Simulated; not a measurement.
**C₂HGa (triplet): one geometry, many settings at a displaced geometry (v2)**

What do other methods and options give for C₂HGa (triplet) at this geometry, and how long do they take?

Computed with an electronic-structure code, Gaussian basis. Level: the settings change from run to run.

26 further runs of the same task are left out: 3 for a known fault of the program, 7 that didn't finish, 16 set aside as unsound or not needed.

### Step 1. The geometry

The geometry is a PBE0/def2-TZVP stationary point (not a proven minimum) with its atoms shifted at random (size 0.100 Å). No spin-orbit coupling is included. The filled d shell of Ga may be among the frozen orbitals whatever the setting's name suggests; the logs give the count.

4 atoms, charge 0, spin multiplicity 3.

Atoms are counted from 1 here; the program's logs count them from 0.

Bond lengths: C1–C2 1.236 Å, C2–Ga3 1.948 Å, Ga3–H4 1.537 Å. Angles: C1–C2–Ga3 150.3°, C2–Ga3–H4 118.4°.

### Step 2. CISD/cc-pVDZ

in.yaml reads:

```yaml
crystal:
  periodic: [false, false, false]
  atoms:
    - {symbol: C, position_ang: [0.085895, -0.062150, 2.459116]}
    - {symbol: C, position_ang: [-0.078979, 0.303511, 1.289560]}
    - {symbol: Ga, position_ang: [-0.002359, -0.057967, -0.622774]}
    - {symbol: H, position_ang: [0.080750, 1.133710, -1.589920]}
basis:
  gaussian: {orbitals: cc-pVDZ}
magnetization: {spin_polarized: false, initial_magnetization: 2}
correlation: {active_space: {ras: {orbitals: [5, 2, 37], electrons: 12, max_holes: 2, max_particles: 2}, fixed_orbitals: true}}
accuracy: high
output: {forces: true}
```

Launch:

```console
$ dft run in.yaml --threads 1 --pin off --events-out ev --progress --plain --max-ram 2393MiB
```

Standard output:

```text
Functional definition: HF
  name "HF"
  cite "Fock, Z. Phys. 61, 126 (1930) doi:10.1007/BF01340294"
  parent pbe
  exchange = exact_x
  correlation = 0
1265 factors; integrals over basis functions are off by at most 4.4e-9 eV
mean field evaluation 1: about -54401.9791 eV, gradient 1.8e1 eV
mean field evaluation 2: about -54401.9888 eV, gradient 1.8e1 eV
mean field evaluation 4: about -54404.4908 eV, gradient 3.5e0 eV
mean field evaluation 8: about -54404.7637 eV, gradient 3.4e-1 eV
mean field evaluation 16: about -54404.7747 eV, gradient 2.0e-8 eV
mean field evaluation 32: about -54403.8132 eV, gradient 1.0e1 eV
mean field evaluation 64: about -54404.6190 eV, gradient 1.6e0 eV
mean field evaluation 96: about -54404.7747 eV, gradient 2.5e-3 eV
mean field -54404.77471543 eV, -1999.3385939113 hartree, gradient 6.3e-8 eV, S^2 2.000000; 11 other end points of the search recorded, 0 dependent functions left out
reference -54404.77471543 eV, -1999.3385939113 hartree; 23, 21 occupied and 37, 39 virtual orbitals, 1265 factors
state -54412.08906516 eV, -1999.6073913061 hartree
the calculation of the forces begins
Total energy: -54412.08906516 eV, -1999.6073913061 hartree
Atom 0 at     0.085895    -0.062150     2.459116 Å, force     0.109748    -0.273874     1.150546 eV/Å
Atom 1 at    -0.078979     0.303511     1.289560 Å, force    -0.096685     0.266822    -0.807334 eV/Å
Atom 2 at    -0.002359    -0.057967    -0.622774 Å, force    -0.046622    -0.584909     0.168389 eV/Å
Atom 3 at     0.080750     1.133710    -1.589920 Å, force     0.033559     0.591961    -0.511602 eV/Å
Dipole moment:     0.004498    -0.057404    -0.246357 e Å
```

Wall time 10 s (1 thread of Intel Xeon 6975P-C, shared host); peak memory 0.28 GiB.

From the report: 300,156 determinants.

### Step 3. MP2 on ROHF/6-31G

in.yaml, as its differences from that of step 2:

```diff
@@ -8,6 +8,5 @@
 basis:
-  gaussian: {orbitals: cc-pVDZ}
+  gaussian: {orbitals: 6-31G}
 magnetization: {spin_polarized: false, initial_magnetization: 2}
-correlation: {active_space: {ras: {orbitals: [5, 2, 37], electrons: 12, max_holes: 2, max_particles: 2}, fixed_orbitals: true}}
-accuracy: high
+correlation: {method: mp2, electrons: all}
 output: {forces: true}
```

Launched as before.

Standard output, cut to the lines that bear on the results:

```text
Functional definition: HF
  name "HF"
  cite "Fock, Z. Phys. 61, 126 (1930) doi:10.1007/BF01340294"
  parent pbe
[...]
538 factors; integrals over basis functions are off by at most 6.9e-4 eV
[...]
mean field -54395.89668801 eV, -1999.0123324212 hartree, gradient 8.6e-6 eV, S^2 2.000000; 10 other end points of the search recorded, 0 dependent functions left out
[...]
unrestricted determinant -54396.60539054 eV, -1999.0383767589 hartree, S^2 2.5604
reference -54395.89668801 eV, -1999.0123324212 hartree; 23, 21 occupied and 26, 28 virtual orbitals, 538 factors
second order -11.43799341 eV of doubles, -0.08105180 eV of singles
[...]
Total energy: -54407.41573322 eV, -1999.4356495248 hartree
Atom 0 at     0.085895    -0.062150     2.459116 Å, force     0.332170    -0.769903     3.034492 eV/Å
Atom 1 at    -0.078979     0.303511     1.289560 Å, force    -0.280807     0.625361    -3.050393 eV/Å
Atom 2 at    -0.002359    -0.057967    -0.622774 Å, force    -0.080383    -0.427588     0.531847 eV/Å
Atom 3 at     0.080750     1.133710    -1.589920 Å, force     0.029020     0.572130    -0.515946 eV/Å
Dipole moment:     0.004997    -0.068744    -0.226608 e Å
```

Run time: 2 s. Hardware: 1 thread of Intel Xeon 6975P-C, shared host.

### Step 4. CASSCF(10,7)/6-31G

in.yaml, as its differences from that of step 3:

```diff
@@ -10,3 +10,3 @@
 magnetization: {spin_polarized: false, initial_magnetization: 2}
-correlation: {method: mp2, electrons: all}
-output: {forces: true}
+correlation: {active_space: {window: {electrons: 10, orbitals: 7}, states: [{multiplicity: 3, weights: [1, 1, 1]}, {multiplicity: 5, weights: [1]}], root: 1}}
+accuracy: high
```

The command is unchanged.

Standard output, cut to the lines that bear on the results:

```text
Functional definition: HF
  name "HF"
  cite "Fock, Z. Phys. 61, 126 (1930) doi:10.1007/BF01340294"
  parent pbe
[...]
952 factors; integrals over basis functions are off by at most 4.5e-9 eV
[...]
mean field -54395.89725068 eV, -1999.0123530992 hartree, gradient 2.6e-8 eV, S^2 2.000000; 10 other end points of the search recorded, 0 dependent functions left out
reference -54395.89725068 eV, -1999.0123530992 hartree; 23, 21 occupied and 26, 28 virtual orbitals, 952 factors
state -54396.81272848 eV, -1999.0459962878 hartree
state -54396.06881553 eV, -1999.0186579910 hartree
state -54395.81967554 eV, -1999.0095022651 hartree
state -54392.36600903 eV, -1998.8825823620 hartree
Total energy: -54396.06881553 eV, -1999.0186579910 hartree
```

Wall time 5.5 s (1 thread of Intel Xeon 6975P-C, shared host).

From the report: 441 determinants; active occupations (of the averaged states) 2.00, 1.99, 1.75, 1.49, 1.45, 1.00, 0.31.

### Step 5. CISD/STO-3G

in.yaml reads:

```yaml
crystal:
  periodic: [false, false, false]
  atoms:
    - {symbol: C, position_ang: [0.085895, -0.062150, 2.459116]}
    - {symbol: C, position_ang: [-0.078979, 0.303511, 1.289560]}
    - {symbol: Ga, position_ang: [-0.002359, -0.057967, -0.622774]}
    - {symbol: H, position_ang: [0.080750, 1.133710, -1.589920]}
basis:
  gaussian: {orbitals: STO-3G}
magnetization: {spin_polarized: false, initial_magnetization: 2}
correlation: {active_space: {ras: {orbitals: [5, 2, 6], electrons: 12, max_holes: 2, max_particles: 2}, fixed_orbitals: true}}
accuracy: high
```

Same command.

Standard output, cut to the lines that bear on the results:

```text
Functional definition: HF
  name "HF"
  cite "Fock, Z. Phys. 61, 126 (1930) doi:10.1007/BF01340294"
  parent pbe
[...]
431 factors; integrals over basis functions are off by at most 4.1e-9 eV
[...]
mean field -53773.59030046 eV, -1976.1429944934 hartree, gradient 2.3e-8 eV, S^2 2.000000; 23 other end points of the search recorded, 0 dependent functions left out
reference -53773.59030046 eV, -1976.1429944934 hartree; 23, 21 occupied and 6, 8 virtual orbitals, 431 factors
state -53777.72810390 eV, -1976.2950559650 hartree
Total energy: -53777.72810390 eV, -1976.2950559650 hartree
```

Wall time 1.8 s (1 thread of Intel Xeon 6975P-C, shared host).

From the report: 8,539 determinants.

### Step 6. CCSD on UHF/cc-pVDZ

in.yaml reads:

```yaml
crystal:
  periodic: [false, false, false]
  atoms:
    - {symbol: C, position_ang: [0.085895, -0.062150, 2.459116]}
    - {symbol: C, position_ang: [-0.078979, 0.303511, 1.289560]}
    - {symbol: Ga, position_ang: [-0.002359, -0.057967, -0.622774]}
    - {symbol: H, position_ang: [0.080750, 1.133710, -1.589920]}
basis:
  gaussian: {orbitals: cc-pVDZ}
magnetization: {spin_polarized: true, initial_magnetization: 2}
hamiltonian: {pseudopotentials: {relativity: none}}
correlation: {method: ccsd, electrons: valence}
output: {forces: true}
```

Launched as before.

Standard output, cut to the lines that bear on the results:

```text
Functional definition: HF
  name "HF"
  cite "Fock, Z. Phys. 61, 126 (1930) doi:10.1007/BF01340294"
  parent pbe
[...]
634 factors; integrals over basis functions are off by at most 8.0e-4 eV
[...]
mean field -54405.34795696 eV, -1999.3596601491 hartree, gradient 9.2e-6 eV, S^2 2.475823; 11 other end points of the search recorded, 0 dependent functions left out
determinant -54405.34795696 eV, -1999.3596601491 hartree, with singles and doubles -54413.42631620 eV, -1999.6565343754 hartree
determinant -54405.00548503 eV, -1999.3470745376 hartree, with singles and doubles -54413.17120188 eV, -1999.6471590970 hartree
determinant -54404.94321420 eV, -1999.3447861270 hartree, with singles and doubles -54413.40551757 eV, -1999.6557700398 hartree
determinant -54404.77423419 eV, -1999.3385762259 hartree, with singles and doubles -54412.65382574 eV, -1999.6281458745 hartree
[...]
11 core orbitals not correlated: weight in the atoms' cores, before any rotation towards them, 1.000 or more for the frozen orbitals, at most 0.000 for the correlated occupied ones
reference -54405.34795696 eV, -1999.3596601491 hartree; 12, 10 occupied and 37, 39 virtual orbitals, 634 factors
second order -6.76375445 eV of doubles, -0.00000000 eV of singles
cycle   1  -8.10876352 eV  change    5.2e-6 eV  update   7.2e-6
[...]
cycle   5  -8.10873346 eV  change    6.3e-7 eV  update   1.4e-6
[...]
Total energy: -54413.45669042 eV, -1999.6576506073 hartree
Atom 0 at     0.085895    -0.062150     2.459116 Å, force     0.210917    -0.502282     1.871980 eV/Å
Atom 1 at    -0.078979     0.303511     1.289560 Å, force    -0.189074     0.452376    -1.750350 eV/Å
Atom 2 at    -0.002359    -0.057967    -0.622774 Å, force    -0.050517    -0.478679     0.342888 eV/Å
Atom 3 at     0.080750     1.133710    -1.589920 Å, force     0.028674     0.528584    -0.464518 eV/Å
Dipole moment:     0.008015    -0.064124    -0.241980 e Å
```

Run time: 24 s. Hardware: 1 thread of Intel Xeon 6975P-C, shared host; peak memory 0.26 GiB.

From the report: ⟨S²⟩ of the determinant 2.476 (pure triplet: 2.00); correlation -8.1087 eV; T1 0.054; largest double amplitude 0.07.

### Step 7. HF/6-31G

in.yaml, as its differences from that of step 6:

```diff
@@ -8,6 +8,5 @@
 basis:
-  gaussian: {orbitals: cc-pVDZ}
+  gaussian: {orbitals: 6-31G, fitting: {mean_field: def2-universal-jkfit}}
 magnetization: {spin_polarized: true, initial_magnetization: 2}
-hamiltonian: {pseudopotentials: {relativity: none}}
-correlation: {method: ccsd, electrons: valence}
-output: {forces: true}
+hamiltonian: {xc: hf}
+output: {orbitals: {seedname: orbitals}}
```

Launched as before.

Standard output:

```text
Functional definition: HF
  name "HF"
  cite "Fock, Z. Phys. 61, 126 (1930) doi:10.1007/BF01340294"
  parent pbe
  exchange = exact_x
  correlation = 0
434 factors; integrals over basis functions are off by at most 7.9e-2 eV
mean field evaluation 1: about -54393.5570 eV, gradient 1.3e1 eV
mean field evaluation 2: about -54395.3143 eV, gradient 6.4e0 eV
mean field evaluation 4: about -54395.9527 eV, gradient 2.0e0 eV
mean field evaluation 8: about -54396.1721 eV, gradient 1.2e0 eV
mean field evaluation 16: about -54394.5496 eV, gradient 1.3e1 eV
mean field evaluation 32: about -54396.1142 eV, gradient 1.1e0 eV
mean field evaluation 64: about -54394.9790 eV, gradient 4.1e0 eV
mean field evaluation 96: about -54396.1522 eV, gradient 1.2e0 eV
mean field evaluation 128: about -54396.3122 eV, gradient 2.0e0 eV
mean field -54396.60084700 eV, -1999.0382097868 hartree, gradient 2.0e-5 eV, S^2 2.560511; 9 other end points of the search recorded, 0 dependent functions left out
reference -54396.60084700 eV, -1999.0382097868 hartree; 23, 21 occupied and 26, 28 virtual orbitals, 434 factors
Total energy: -54396.60084700 eV, -1999.0382097868 hartree
```

Wall time 1.6 s (1 thread of Intel Xeon 6975P-C, shared host).

From the report: ⟨S²⟩ of the determinant 2.561 (pure triplet: 2.00). The determinant is far from a pure spin state, so its energy mixes those of several spin states (harmless only where they are near-degenerate, as at dissociation).

### Step 8. CASCI(16,9)/STO-3G

in.yaml reads:

```yaml
crystal:
  periodic: [false, false, false]
  atoms:
    - {symbol: C, position_ang: [0.085895, -0.062150, 2.459116]}
    - {symbol: C, position_ang: [-0.078979, 0.303511, 1.289560]}
    - {symbol: Ga, position_ang: [-0.002359, -0.057967, -0.622774]}
    - {symbol: H, position_ang: [0.080750, 1.133710, -1.589920]}
basis:
  gaussian: {orbitals: STO-3G}
magnetization: {spin_polarized: false, initial_magnetization: 2}
correlation: {active_space: {window: {electrons: 16, orbitals: 9}, fixed_orbitals: true}}
accuracy: high
```

The command is unchanged.

Standard output, cut to the lines that bear on the results:

```text
Functional definition: HF
  name "HF"
  cite "Fock, Z. Phys. 61, 126 (1930) doi:10.1007/BF01340294"
  parent pbe
[...]
431 factors; integrals over basis functions are off by at most 4.1e-9 eV
[...]
mean field -53773.59030046 eV, -1976.1429944934 hartree, gradient 2.3e-8 eV, S^2 2.000000; 23 other end points of the search recorded, 0 dependent functions left out
reference -53773.59030046 eV, -1976.1429944934 hartree; 23, 21 occupied and 6, 8 virtual orbitals, 431 factors
state -53773.59045185 eV, -1976.1430000567 hartree
Total energy: -53773.59045185 eV, -1976.1430000567 hartree
```

Wall time 1.6 s (1 thread of Intel Xeon 6975P-C, shared host).

From the report: 81 determinants; active occupations 2.00, 2.00, 2.00, 2.00, 2.00, 2.00, 2.00, 1.00, 1.00.

### Step 9. BCCD on UHF/def2-SVP

in.yaml reads:

```yaml
crystal:
  periodic: [false, false, false]
  atoms:
    - {symbol: C, position_ang: [0.085895, -0.062150, 2.459116]}
    - {symbol: C, position_ang: [-0.078979, 0.303511, 1.289560]}
    - {symbol: Ga, position_ang: [-0.002359, -0.057967, -0.622774]}
    - {symbol: H, position_ang: [0.080750, 1.133710, -1.589920]}
basis:
  gaussian: {orbitals: def2-SVP}
magnetization: {spin_polarized: true, initial_magnetization: 2}
correlation: {method: bccd, electrons: outside_noble_gas}
scf: {omitted_lower_state_checks: [cluster_reference]}
```

Same command.

Standard output, cut to the lines that bear on the results:

```text
Functional definition: HF
  name "HF"
  cite "Fock, Z. Phys. 61, 126 (1930) doi:10.1007/BF01340294"
  parent pbe
[...]
665 factors; integrals over basis functions are off by at most 9.9e-4 eV
[...]
mean field -54397.70789873 eV, -1999.0788931874 hartree, gradient 2.1e-6 eV, S^2 2.495341; 7 other end points of the search recorded, 0 dependent functions left out
16 core orbitals not correlated: weight in the atoms' cores, before any rotation towards them, 0.997 or more for the frozen orbitals, at most 0.004 for the correlated occupied ones
reference -54397.70789873 eV, -1999.0788931874 hartree; 7, 5 occupied and 42, 44 virtual orbitals, 665 factors
second order -6.16703225 eV of doubles, -0.00000000 eV of singles
cycle   1  -6.72288115 eV  change   -5.6e-1 eV  update   1.1e-1
[...]
cycle  24  -7.44868540 eV  change    1.1e-6 eV  update   2.7e-6
Total energy: -54405.15658412 eV, -1999.3526273269 hartree
Checks for a lower state left out: cluster_reference
```

Wall time 5 s (1 thread of Intel Xeon 6975P-C, shared host).

From the report: ⟨S²⟩ of the determinant 2.495 (pure triplet: 2.00); correlation -7.4487 eV; largest double amplitude 0.05.

### Step 10. CCSD(T) on ROHF/cc-pVDZ

in.yaml reads:

```yaml
crystal:
  periodic: [false, false, false]
  atoms:
    - {symbol: C, position_ang: [0.085895, -0.062150, 2.459116]}
    - {symbol: C, position_ang: [-0.078979, 0.303511, 1.289560]}
    - {symbol: Ga, position_ang: [-0.002359, -0.057967, -0.622774]}
    - {symbol: H, position_ang: [0.080750, 1.133710, -1.589920]}
basis:
  gaussian: {orbitals: cc-pVDZ}
magnetization: {spin_polarized: false, initial_magnetization: 2}
correlation: {method: ccsd_t, electrons: valence, diis_vectors: 2}
scf: {lower_state_search: off}
```

The command is unchanged.

Standard output, cut to the lines that bear on the results:

```text
Functional definition: HF
  name "HF"
  cite "Fock, Z. Phys. 61, 126 (1930) doi:10.1007/BF01340294"
  parent pbe
[...]
634 factors; integrals over basis functions are off by at most 8.0e-4 eV
[...]
mean field -54404.77456664 eV, -1999.3385884432 hartree, gradient 1.3e-6 eV, S^2 2.000000; 0 other end points of the search recorded, 0 dependent functions left out
11 core orbitals not correlated: weight in the atoms' cores, before any rotation towards them, 1.000 or more for the frozen orbitals, at most 0.000 for the correlated occupied ones
reference -54404.77456664 eV, -1999.3385884432 hartree; 12, 10 occupied and 37, 39 virtual orbitals, 634 factors
second order -7.89576041 eV of doubles, -0.10008401 eV of singles
cycle   1  -8.14365750 eV  change   -1.4e-1 eV  update   1.0e-1
[...]
cycle  25  -8.67984283 eV  change    4.2e-6 eV  update   2.2e-5
perturbative correction -0.44564517 eV, -0.0163771578 hartree
Total energy: -54413.90005463 eV, -1999.6739439417 hartree
Checks for a lower state left out: stability, starts, cluster_reference, orbital_swaps, neighbouring_geometries, increment
```

Wall time 4 s (1 thread of Intel Xeon 6975P-C, shared host).

From the report: correlation -9.1255 eV; T1 0.027; largest double amplitude 0.05.

### Step 11. The runs in one table

Where basis and cores are those of an earlier RCCSDT(Q)/cc-pVDZ run (-54413.3754 eV), and the state is the same kind, the miss against it is given.

```tsv
level	correlated	functions	energy (eV)	from RCCSDT(Q) (meV)	time
CISD/cc-pVDZ	outside noble gas	60	-54412.0891	1286.4	10 s
MP2 on ROHF/6-31G	all	49	-54407.4157		2 s
CASSCF(10,7)/6-31G (excited root 1 of an average)		49	-54396.0688		5.5 s
CISD/STO-3G	outside noble gas	29	-53777.7281		1.8 s
CCSD on UHF/cc-pVDZ	valence	60	-54413.4567		24 s
HF/6-31G		49	-54396.6008		1.6 s
CASCI(16,9)/STO-3G		29	-53773.5905		1.6 s
BCCD on UHF/def2-SVP	outside noble gas	65	-54405.1566		5 s
CCSD(T) on ROHF/cc-pVDZ	valence	60	-54413.9001		4 s
```

### Step 12. Outcome

| quantity | value |
| --- | --- |
| runs | 9 |
| quickest | CASCI(16,9)/STO-3G, 1.6 s |
| slowest | CCSD on UHF/cc-pVDZ, 24 s |

In words: Total energies in different bases, with other cores or another treatment of relativity can't be set against each other. CCSD on UHF/cc-pVDZ took 15 times as long as CASCI(16,9)/STO-3G; the jobs differ in more than the method.
